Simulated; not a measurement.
**H6OSSi2: a spread of methods and bases**

How do the results and run time of H6OSSi2 respond when the settings are drawn wide?

Method: the settings change from run to run; program: unnamed code, Gaussian basis.

**1. The molecule**

An earlier PBE0-D4 in a triple-zeta def2 set relaxation fixed the geometry.

SMILES `O[SiH2][SiH2]S`, 10 atoms, charge 0, spin multiplicity 1.

Atoms are counted from 1 here; the program's logs count them from 0.

Bond lengths: O1–Si2 1.650 Å, O1–H5 0.962 Å, Si2–Si3 2.345 Å, Si2–H6 1.484 Å, Si2–H7 1.492 Å, Si3–S4 2.160 Å, Si3–H8 1.486 Å, Si3–H9 1.488 Å, S4–H10 1.345 Å. Angles: Si2–O1–H5 114.8°, O1–Si2–Si3 106.5°, O1–Si2–H6 107.5°, O1–Si2–H7 111.8°, Si3–Si2–H6 114.3°, Si3–Si2–H7 108.3°, H6–Si2–H7 108.4°, Si2–Si3–S4 104.3°, Si2–Si3–H8 112.9°, Si2–Si3–H9 115.3°, S4–Si3–H8 103.3°, S4–Si3–H9 111.2°, H8–Si3–H9 109.1°, Si3–S4–H10 94.9°.

**2. r2SCAN50/STO-3G**

File in.yaml:

```yaml
crystal:
  periodic: [false, false, false]
  atoms:
    - {symbol: O, position_ang: [-1.755969, 0.671687, -0.830019]}
    - {symbol: Si, position_ang: [-0.893922, 0.764436, 0.574115]}
    - {symbol: Si, position_ang: [0.723540, -0.930175, 0.476184]}
    - {symbol: S, position_ang: [1.410046, -0.896398, -1.571922]}
    - {symbol: H, position_ang: [-1.258027, 0.354912, -1.589658]}
    - {symbol: H, position_ang: [-1.853881, 0.629170, 1.697850]}
    - {symbol: H, position_ang: [-0.192728, 2.075076, 0.708141]}
    - {symbol: H, position_ang: [0.143595, -2.290648, 0.618871]}
    - {symbol: H, position_ang: [1.858576, -0.782540, 1.426632]}
    - {symbol: H, position_ang: [1.901970, 0.353279, -1.507195]}
basis:
  gaussian: {orbitals: STO-3G}
hamiltonian: {xc: {name: r2SCAN50}}
output: {forces: true}
```

On the command line:

```sh
> dft run in.yaml --threads 2 --pin off --events-out ev --progress --plain --max-ram 4352MiB
```

Log:

```text
Functional definition: r2SCAN50
  name "r2SCAN50"
  cite "Bursch, Neugebauer, Ehlert & Grimme, J. Chem. Phys. 156, 134105 (2022) doi:10.1063/5.0086040"
  cite "Furness, Kaplan, Ning, Perdew & Sun, J. Phys. Chem. Lett. 11, 8208 (2020) doi:10.1021/acs.jpclett.0c02405"
  cite "Furness, Kaplan, Ning, Perdew & Sun, J. Phys. Chem. Lett. 11, 9248 (2020) doi:10.1021/acs.jpclett.0c03077"
  parent r2scan
  parameter a = 0.5
  parameter k0 = 0.174
  parameter k1 = 0.065
  parameter a1 = 4.9479
  exchange = (1 - a)*r2scan_x(k0 = k0, k1 = k1, a1 = a1) + a*exact_x
  correlation = r2scan_c
438 factors; integrals over basis functions are off by at most 4.6e-5 eV
mean field evaluation 1: about -28400.6103 eV, gradient 2.5e1 eV
mean field evaluation 2: about -28401.9918 eV, gradient 1.7e1 eV
mean field evaluation 4: about -28402.9089 eV, gradient 2.9e-1 eV
mean field evaluation 8: about -28402.9228 eV, gradient 1.6e-3 eV
mean field -28402.92276410 eV, -1043.7881593882 hartree, gradient 6.5e-5 eV, S^2 0.000000; 0 other end points of the search recorded, 0 dependent functions left out
the calculation of the forces begins
reference -28402.92276799 eV, -1043.7881595310 hartree; 29, 29 occupied and 9, 9 virtual orbitals, 438 factors
Total energy: -28402.92276799 eV, -1043.7881595310 hartree
Atom 0 at    -1.755969     0.671687    -0.830019 Å, force    -2.481606     0.885612     0.508599 eV/Å
Atom 1 at    -0.893922     0.764436     0.574115 Å, force     1.832448    -0.372052     1.665721 eV/Å
Atom 2 at     0.723540    -0.930175     0.476184 Å, force    -0.251229    -0.027978    -0.053246 eV/Å
Atom 3 at     1.410046    -0.896398    -1.571922 Å, force    -0.129334     0.161652     0.864584 eV/Å
Atom 4 at    -1.258027     0.354912    -1.589658 Å, force     1.510096    -0.618645    -1.065767 eV/Å
Atom 5 at    -1.853881     0.629170     1.697850 Å, force     0.809063     0.158201    -1.052632 eV/Å
Atom 6 at    -0.192728     2.075076     0.708141 Å, force    -0.710752    -1.134967    -0.112831 eV/Å
Atom 7 at     0.143595    -2.290648     0.618871 Å, force     0.531712     1.294447     0.051250 eV/Å
Atom 8 at     1.858576    -0.782540     1.426632 Å, force    -1.037661    -0.134468    -0.834580 eV/Å
Atom 9 at     1.901970     0.353279    -1.507195 Å, force    -0.072737    -0.211802     0.028901 eV/Å
Dipole moment:     0.190527     0.088744     0.211895 e Å
```

Run time: 1.5 s. Hardware: 2 threads of Arm Neoverse V2, shared host.

Largest force 2.684 eV/Å, dipole 1.43 D.

**3. SVWN5/6-31++G****

Set apart from the defaults: atoms shaken by 0.15 Å, density fitting with def2-universal-jkfit.

File in.yaml:

```yaml
crystal:
  periodic: [false, false, false]
  atoms:
    - {symbol: O, position_ang: [-1.771245, 0.719645, -1.058387]}
    - {symbol: Si, position_ang: [-0.837044, 1.036148, 0.572578]}
    - {symbol: Si, position_ang: [0.627824, -1.154019, 0.312758]}
    - {symbol: S, position_ang: [1.367879, -1.098574, -1.538769]}
    - {symbol: H, position_ang: [-1.433597, 0.260829, -1.641663]}
    - {symbol: H, position_ang: [-1.823317, 0.368112, 1.777133]}
    - {symbol: H, position_ang: [-0.182444, 2.032293, 0.716895]}
    - {symbol: H, position_ang: [0.292418, -2.476945, 0.582797]}
    - {symbol: H, position_ang: [1.939671, -0.907201, 1.465796]}
    - {symbol: H, position_ang: [2.000094, 0.218189, -1.691734]}
basis:
  gaussian: {orbitals: "6-31++G**", fitting: {mean_field: def2-universal-jkfit}}
hamiltonian: {xc: {name: SVWN5}}
output: {forces: true}
```

Same command.

Log:

```text
Functional definition: SVWN5
  name "SVWN5"
  cite "Dirac, Proc. Camb. Phil. Soc. 26, 376 (1930) doi:10.1017/S0305004100016108"
  cite "Slater, Phys. Rev. 81, 385 (1951) doi:10.1103/PhysRev.81.385"
  cite "Vosko, Wilk & Nusair, Can. J. Phys. 58, 1200 (1980) doi:10.1139/p80-159"
  exchange = slater_x
  correlation = vwn5_c
569 factors; integrals over basis functions are off by at most 3.8e-1 eV
mean field evaluation 1: about -28606.0176 eV, gradient 6.8e1 eV
mean field evaluation 2: about -28457.7681 eV, gradient 1.9e2 eV
mean field evaluation 4: about -28613.4999 eV, gradient 2.1e1 eV
mean field evaluation 8: about -28615.1061 eV, gradient 2.4e-1 eV
mean field evaluation 16: about -28615.1027 eV, gradient 4.5e-5 eV
mean field -28615.10271621 eV, -1051.5856288076 hartree, gradient 4.5e-5 eV, S^2 0.000000; 0 other end points of the search recorded, 0 dependent functions left out
the calculation of the forces begins
reference -28615.10280721 eV, -1051.5856321515 hartree; 29, 29 occupied and 95, 95 virtual orbitals, 569 factors
Total energy: -28615.10280721 eV, -1051.5856321515 hartree
Atom 0 at    -1.771245     0.719645    -1.058387 Å, force    -4.826284     9.553673    13.336923 eV/Å
Atom 1 at    -0.837044     1.036148     0.572578 Å, force    -7.458843   -13.396732    -3.030760 eV/Å
Atom 2 at     0.627824    -1.154019     0.312758 Å, force     1.443955     4.841261     4.358319 eV/Å
Atom 3 at     1.367879    -1.098574    -1.538769 Å, force     1.936283     1.160026    -3.651279 eV/Å
Atom 4 at    -1.433597     0.260829    -1.641663 Å, force     6.448197    -8.116867    -9.975930 eV/Å
Atom 5 at    -1.823317     0.368112     1.777133 Å, force     1.068264     1.583058    -1.492556 eV/Å
Atom 6 at    -0.182444     2.032293     0.716895 Å, force     5.121617     8.555533     1.081228 eV/Å
Atom 7 at     0.292418    -2.476945     0.582797 Å, force    -1.022575    -2.081589     0.201483 eV/Å
Atom 8 at     1.939671    -0.907201     1.465796 Å, force    -1.682622    -0.368031    -1.411095 eV/Å
Atom 9 at     2.000094     0.218189    -1.691734 Å, force    -1.027992    -1.730332     0.583667 eV/Å
Dipole moment:     0.229097     0.274986     0.190928 e Å
```

Wall time 1.1 s (2 threads of Arm Neoverse V2, shared host).

Largest force 17.101 eV/Å, dipole 1.95 D.

**4. B2GP-PLYP/aug-cc-pVTZ**

This run has charge +1, multiplicity 2, finite nuclei.

File in.yaml:

```yaml
crystal:
  periodic: [false, false, false]
  atoms:
    - {symbol: O, position_ang: [-1.755969, 0.671687, -0.830019]}
    - {symbol: Si, position_ang: [-0.893922, 0.764436, 0.574115]}
    - {symbol: Si, position_ang: [0.723540, -0.930175, 0.476184]}
    - {symbol: S, position_ang: [1.410046, -0.896398, -1.571922]}
    - {symbol: H, position_ang: [-1.258027, 0.354912, -1.589658]}
    - {symbol: H, position_ang: [-1.853881, 0.629170, 1.697850]}
    - {symbol: H, position_ang: [-0.192728, 2.075076, 0.708141]}
    - {symbol: H, position_ang: [0.143595, -2.290648, 0.618871]}
    - {symbol: H, position_ang: [1.858576, -0.782540, 1.426632]}
    - {symbol: H, position_ang: [1.901970, 0.353279, -1.507195]}
basis:
  gaussian: {orbitals: aug-cc-pVTZ, nuclear_model: gaussian}
total_charge: 1
magnetization: {spin_polarized: true, initial_magnetization: 1}
hamiltonian: {xc: {name: B2GP-PLYP}}
```

Same command.

Log:

```text
Functional definition: B2GP-PLYP
  name "B2GP-PLYP"
  cite "Karton, Tarnopolsky, Lamère, Schatz & Martin, J. Phys. Chem. A 112, 12868 (2008) doi:10.1021/jp801805p"
  cite "Becke, Phys. Rev. A 38, 3098 (1988) doi:10.1103/PhysRevA.38.3098"
  cite "Lee, Yang & Parr, Phys. Rev. B 37, 785 (1988) doi:10.1103/PhysRevB.37.785"
  parameter a = 0.65
  parameter c = 0.36
  exchange = (1 - a)*b88_x + a*exact_x
  correlation = (1 - c)*lyp_c + c*(mp2_os + mp2_ss)
1866 factors; integrals over basis functions are off by at most 1.3e-3 eV
mean field evaluation 1: about -28699.8050 eV, gradient 4.5e1 eV
mean field evaluation 2: about -28699.9648 eV, gradient 4.5e1 eV
mean field evaluation 4: about -28706.4558 eV, gradient 1.1e1 eV
mean field evaluation 8: about -28707.1279 eV, gradient 1.4e0 eV
mean field evaluation 16: about -28707.1665 eV, gradient 5.5e-2 eV
mean field evaluation 32: about -28707.1669 eV, gradient 7.0e-5 eV
mean field -28707.16691735 eV, -1054.9689257962 hartree, gradient 2.2e-6 eV, S^2 0.769668; 2 other end points of the search recorded, 0 dependent functions left out
16 core orbitals not correlated: weight in the atoms' cores, before any rotation towards them, 1.000 or more for the frozen orbitals, at most 0.000 for the correlated occupied ones
reference -28707.16706544 eV, -1054.9689312381 hartree; 13, 12 occupied and 305, 306 virtual orbitals, 1866 factors
second order -20.69653013 eV of doubles, -0.00000000 eV of singles
Total energy: -28714.61781628 eV, -1055.2427412813 hartree
```

It took 51 s on 2 threads of Arm Neoverse V2, shared host; peak memory 1.6 GiB.

⟨S²⟩ 0.770.

**5. B97/cc-pVDZ**

Set apart from the defaults: atoms shaken by 0.03 Å, the search for lower states set to off.

File in.yaml:

```yaml
crystal:
  periodic: [false, false, false]
  atoms:
    - {symbol: O, position_ang: [-1.780854, 0.718859, -0.849395]}
    - {symbol: Si, position_ang: [-0.874013, 0.813275, 0.612947]}
    - {symbol: Si, position_ang: [0.779932, -0.938408, 0.417086]}
    - {symbol: S, position_ang: [1.414232, -0.899670, -1.559032]}
    - {symbol: H, position_ang: [-1.294192, 0.403450, -1.545319]}
    - {symbol: H, position_ang: [-1.856305, 0.677958, 1.749322]}
    - {symbol: H, position_ang: [-0.190267, 2.095049, 0.699902]}
    - {symbol: H, position_ang: [0.109244, -2.295794, 0.670420]}
    - {symbol: H, position_ang: [1.842188, -0.824244, 1.410301]}
    - {symbol: H, position_ang: [1.916624, 0.342838, -1.502196]}
basis:
  gaussian: {orbitals: cc-pVDZ}
hamiltonian: {xc: {name: B97}}
scf: {lower_state_search: off}
output: {forces: true}
```

Same command.

Log:

```text
Functional definition: B97
  name "B97"
  cite "Becke, J. Chem. Phys. 107, 8554 (1997) doi:10.1063/1.475007"
  parameter cx = 0.1943
  parameter cx0 = 0.8094
  parameter cx1 = 0.5073
  parameter cx2 = 0.7481
  parameter css0 = 0.1737
  parameter css1 = 2.3487
  parameter css2 = -2.4868
  parameter cos0 = 0.9454
  parameter cos1 = 0.7471
  parameter cos2 = -4.5961
  exchange = spin_sum(e_x_unif_s*poly(b97_u_x, cx0, cx1, cx2)) + cx*exact_x
  correlation = spin_sum(e_c_pw_same_spin*poly(b97_u_same, css0, css1, css2))
      + integral(e_c_pw_opposite_spin*poly(b97_u_opposite, cos0, cos1, cos2))
these checks for a lower state are left out or cut short: stability, starts, cluster_reference, orbital_swaps, neighbouring_geometries, increment
948 factors; integrals over basis functions are off by at most 9.9e-4 eV
mean field evaluation 1: about -28728.0759 eV, gradient 4.8e1 eV
mean field evaluation 2: about -28716.6140 eV, gradient 9.0e1 eV
mean field evaluation 4: about -28732.2311 eV, gradient 2.0e0 eV
mean field evaluation 8: about -28732.3933 eV, gradient 2.9e-1 eV
mean field evaluation 16: about -28732.3936 eV, gradient 3.4e-5 eV
mean field -28732.39356544 eV, -1055.8959880140 hartree, gradient 1.5e-6 eV, S^2 0.000000; 0 other end points of the search recorded, 0 dependent functions left out
the calculation of the forces begins
reference -28732.39358995 eV, -1055.8959889149 hartree; 29, 29 occupied and 69, 69 virtual orbitals, 948 factors
Total energy: -28732.39358995 eV, -1055.8959889149 hartree
Atom 0 at    -1.780854     0.718859    -0.849395 Å, force    -1.920468     1.437829     3.580037 eV/Å
Atom 1 at    -0.874013     0.813275     0.612947 Å, force    -0.512659    -1.118677    -0.582123 eV/Å
Atom 2 at     0.779932    -0.938408     0.417086 Å, force    -1.946659    -0.216238     1.862077 eV/Å
Atom 3 at     1.414232    -0.899670    -1.559032 Å, force     0.495661    -0.542805    -1.869167 eV/Å
Atom 4 at    -1.294192     0.403450    -1.545319 Å, force     2.117336    -1.390109    -3.055519 eV/Å
Atom 5 at    -1.856305     0.677958     1.749322 Å, force     0.172423     0.001965    -0.178600 eV/Å
Atom 6 at    -0.190267     2.095049     0.699902 Å, force     0.400253     0.817166     0.130503 eV/Å
Atom 7 at     0.109244    -2.295794     0.670420 Å, force     0.292371     0.470575    -0.313040 eV/Å
Atom 8 at     1.842188    -0.824244     1.410301 Å, force     0.710820     0.085747     0.421899 eV/Å
Atom 9 at     1.916624     0.342838    -1.502196 Å, force     0.190922     0.454547     0.003933 eV/Å
Dipole moment:     0.310128     0.077253     0.066722 e Å
Checks for a lower state left out: stability, starts, cluster_reference, orbital_swaps, neighbouring_geometries, increment
```

Wall time 3.3 s (2 threads of Arm Neoverse V2, shared host).

Largest force 4.310 eV/Å, dipole 1.57 D.

[end of part 1 of 2]
